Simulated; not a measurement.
# AlRu: a tetragonal deformation path, part 2 of 2

Aim: for AlRu, follow a tetragonal deformation at fixed volume.

DFT r2SCAN, scalar-relativistic, plane waves, PAW. Earlier steps stand in the parts before.

### Step 13. Point ρ = 1.500

input.yaml reads:

```yaml
crystal:
  lattice:
    - [2.6134033183, 0.0, 0.0]
    - [0.0, 2.6134033183, 0.0]
    - [0.0, 0.0, 3.9201049775]
  atoms:
    - { symbol: Al, position: [0.0, 0.0, 0.0] }
    - { symbol: Ru, position: [0.5, 0.5, 0.5] }
basis:
  ecutwfc: 350.0
kpoints:
  mp_grid: { grid: [10, 10, 10] }
hamiltonian:
  xc: r2scan
scf:
  occupations: { method: gaussian, width: 0.15 }
output:
  forces: true
  stress: true
  eigenvalues: true
```

On the command line:

```console
dft run input.yaml --threads 1 --pin off --max-ram 2560MiB --backend cpu --events-out ev --progress --plain --runs-dir out
```

Output, shortened:

```text
Warning: basis.ecutwfc = 350 eV is below the records' recommended 500 eV, and the density's cutoff is lower with it unless basis.ecutrho_ratio is high enough to keep the records' density cutoff: compare with a run at a higher cutoff
Warning: RAYON_NUM_THREADS=1 ignored (pool sized by the plan → 1); use --threads N
[...]
Pseudopotentials: kind: paw
Pseudopotential: Al, paw, valence charge 3, recommended cutoff 500 eV (meta_gga), Al.paw
Pseudopotential: Ru, paw, valence charge 16, recommended cutoff 500 eV (meta_gga), Ru.paw
Functional definition: r2SCAN
[...]
Crystal: 2 atoms, lattice volume = 26.774 Å³
Basis set: ecut = 350 eV, 375 PW (Γ), exchange–correlation on 64×64×96 points (64 copies of the dense FFT grid, shifted against one another)
Bands: 14, of which v1, the nominal top of the filled ones, is band 10 counted from 1 (9 counted from 0)
Symmetry: 16 space group operations
Space group: P4/mmm (ITA 123), of the structure as read, at distance tolerance 3.0e-5 Å
k-points: 126 of 1000
[...]
SCF iter   1: F=—  HF=-6431.575929 eV  |F-HF|=—  |Δ(HF+E_count)|=         —  Δρ=7.87e-3  dr2=1.99e-2  dr2_τ=1.55e-2  ethr=1.77e-3  ⟨swp⟩=4.9  Hψ=8877  notcnv=0
[...]
SCF iter   7: F=-6431.588309 eV  HF=-6431.588309 eV  |F-HF|=3.22e-9  |Δ(HF+E_count)|=   9.42e-8  Δρ=6.18e-6  dr2=3.20e-9  dr2_τ=1.13e-9  ethr=5.26e-10  ⟨swp⟩=4.8  Hψ=6475  notcnv=0
[...]
SCF converged after 7 iterations
Free energy (F): -6431.588309 eV
[...]
E sigma→0 (E₀):  -6431.579005 eV
Entropy (-TS):   -0.018607 eV (-9.304 meV/atom)
Fermi energy:    16.601384 eV
[...]
--- Forces (eV/Å), atoms counted from 1 ---
  atom   1  Al    -0.00000000     0.00000000     0.00000000
  atom   2  Ru     0.00000000     0.00000000     0.00000000
[...]
--- Stress (GPa, compression-positive) ---
       19.389959       0.000000       0.000000
        0.000000      19.389959       0.000000
        0.000000       0.000000     -12.730655
  P = ⅓ Tr σ = 8.6831 GPa (86.831 kbar)
--- Band table (eV; the first three rows and the last of 126) ---
  k-point 0: bands = ["-57.9452", "-27.1979", "-26.7895", "-26.7895", "5.6029", "11.7031", "11.9612", "15.7470", "16.5482", "16.5482", "18.1323", "23.1606", "26.9000", "27.3987"]
[...]
```

Wall time 3 s (1 thread of Arm Neoverse V2, shared host); peak memory 0.32 GiB.

### Step 14. ρ = 0.960

Changes to input.yaml since step 13:

```diff
@@ -2,5 +2,5 @@
   lattice:
-    - [2.6134033183, 0.0, 0.0]
-    - [0.0, 2.6134033183, 0.0]
-    - [0.0, 0.0, 3.9201049775]
+    - [3.032585915, 0.0, 0.0]
+    - [0.0, 3.032585915, 0.0]
+    - [0.0, 0.0, 2.9112824784]
   atoms:
```

On the command line:

```console
dft run input.yaml --threads 1 --pin off --max-ram 2560MiB --backend cpu --events-out ev --progress --plain --runs-dir out
```

Output, shortened:

```text
[...]
SCF converged after 6 iterations
Free energy (F): -6432.515150 eV
[...]
E sigma→0 (E₀):  -6432.506232 eV
Entropy (-TS):   -0.017836 eV (-8.918 meV/atom)
Fermi energy:    15.992427 eV
[...]
--- Forces (eV/Å), atoms counted from 1 ---
  atom   1  Al    -0.00000000    -0.00000000     0.00000000
  atom   2  Ru     0.00000000    -0.00000000     0.00000000
[...]
--- Stress (GPa, compression-positive) ---
       -4.471045       0.000000       0.000000
        0.000000      -4.471045       0.000000
        0.000000       0.000000       3.593429
  P = ⅓ Tr σ = -1.7829 GPa (-17.829 kbar)
--- Band table (eV; the first three rows and the last of 126) ---
  k-point 0: bands = ["-57.9529", "-27.1368", "-27.1368", "-27.0777", "5.8105", "12.2772", "12.2832", "15.9340", "16.2341", "16.2341", "22.0455", "22.0455", "23.4077", "27.2705"]
[...]
```

It took 3.4 s on 1 thread of Arm Neoverse V2, shared host; peak memory 0.33 GiB.

### Step 15. ρ = 1.050

Changes to input.yaml since step 14:

```diff
@@ -2,5 +2,5 @@
   lattice:
-    - [3.032585915, 0.0, 0.0]
-    - [0.0, 3.032585915, 0.0]
-    - [0.0, 0.0, 2.9112824784]
+    - [2.943339948, 0.0, 0.0]
+    - [0.0, 2.943339948, 0.0]
+    - [0.0, 0.0, 3.0905069454]
   atoms:
```

On the command line:

```console
dft run input.yaml --threads 1 --pin off --max-ram 2560MiB --backend cpu --events-out ev --progress --plain --runs-dir out
```

Output, shortened:

```text
Warning: basis.ecutwfc = 350 eV is below the records' recommended 500 eV, and the density's cutoff is lower with it unless basis.ecutrho_ratio is high enough to keep the records' density cutoff: compare with a run at a higher cutoff
Warning: RAYON_NUM_THREADS=1 ignored (pool sized by the plan → 1); use --threads N
[...]
[... 4 set-up lines as earlier in the session ...]
[...]
Crystal: 2 atoms, lattice volume = 26.774 Å³
Basis set: ecut = 350 eV, 405 PW (Γ), exchange–correlation on 72×72×80 points (64 copies of the dense FFT grid, shifted against one another)
Bands: 14, of which v1, the nominal top of the filled ones, is band 10 counted from 1 (9 counted from 0)
[... 2 set-up lines as earlier in the session ...]
k-points: 126 of 1000
[...]
SCF iter   1: F=—  HF=-6432.490963 eV  |F-HF|=—  |Δ(HF+E_count)|=         —  Δρ=8.26e-3  dr2=7.89e-3  dr2_τ=2.37e-2  ethr=1.77e-3  ⟨swp⟩=4.9  Hψ=8732  notcnv=0
[...]
SCF iter   6: F=-6432.509140 eV  HF=-6432.509140 eV  |F-HF|=1.01e-8  |Δ(HF+E_count)|=   1.30e-6  Δρ=2.66e-5  dr2=7.16e-8  dr2_τ=1.13e-8  ethr=5.26e-10  ⟨swp⟩=3.8  Hψ=8208  notcnv=0
[...]
SCF converged after 6 iterations
Free energy (F): -6432.509140 eV
[...]
E sigma→0 (E₀):  -6432.500512 eV
Entropy (-TS):   -0.017255 eV (-8.628 meV/atom)
Fermi energy:    15.993026 eV
[...]
--- Forces (eV/Å), atoms counted from 1 ---
  atom   1  Al    -0.00000000    -0.00000000     0.00000000
  atom   2  Ru     0.00000000    -0.00000000     0.00000000
[...]
--- Stress (GPa, compression-positive) ---
        1.170521       0.000000       0.000000
        0.000000       1.170521       0.000000
        0.000000       0.000000      -7.537229
  P = ⅓ Tr σ = -1.7321 GPa (-17.321 kbar)
--- Band table (eV; the first three rows and the last of 126) ---
  k-point 0: bands = ["-57.9504", "-27.1563", "-27.0933", "-27.0933", "5.8096", "12.2668", "12.2930", "16.0317", "16.0317", "16.3575", "21.4604", "23.0300", "23.0300", "27.3128"]
[...]
```

It took 3.4 s on 1 thread of Arm Neoverse V2, shared host; peak memory 0.33 GiB.

### Step 16. All points together

Collected from the runs (energy zero: the undisturbed cell):

| ρ | ΔE (meV/atom) | pressure (GPa) | space group |
| --- | --- | --- | --- |
| 0.650 | 1222.5 | 32.5 | P4/mmm |
| 0.707 | 796.1 | 19.3 | P4/mmm |
| 0.780 | 405.5 | 7.9 | P4/mmm |
| 0.850 | 164.3 | 1.8 | P4/mmm |
| 0.920 | 39.3 | -1.1 | P4/mmm |
| 0.960 | 9.0 | -1.8 | P4/mmm |
| 1.000 | 0.0 | -2.0 | Pm-3m |
| 1.050 | 12.0 | -1.7 | P4/mmm |
| 1.100 | 44.6 | -1.1 | P4/mmm |
| 1.200 | 155.4 | 1.1 | P4/mmm |
| 1.300 | 279.4 | 4.1 | P4/mmm |
| 1.414 | 382.6 | 6.8 | P4/mmm |
| 1.500 | 472.4 | 8.7 | P4/mmm |

### Step 17. Summary of results

This closing draws on all 2 parts.

| quantity | value |
| --- | --- |
| highest point | 1222.5 meV/atom at ρ = 0.650 |

What this shows: The settings of these runs were drawn from a wide range and may not be converged. No sampled point lies below the undisturbed cell. The settings are coarse, so take the values as rough.
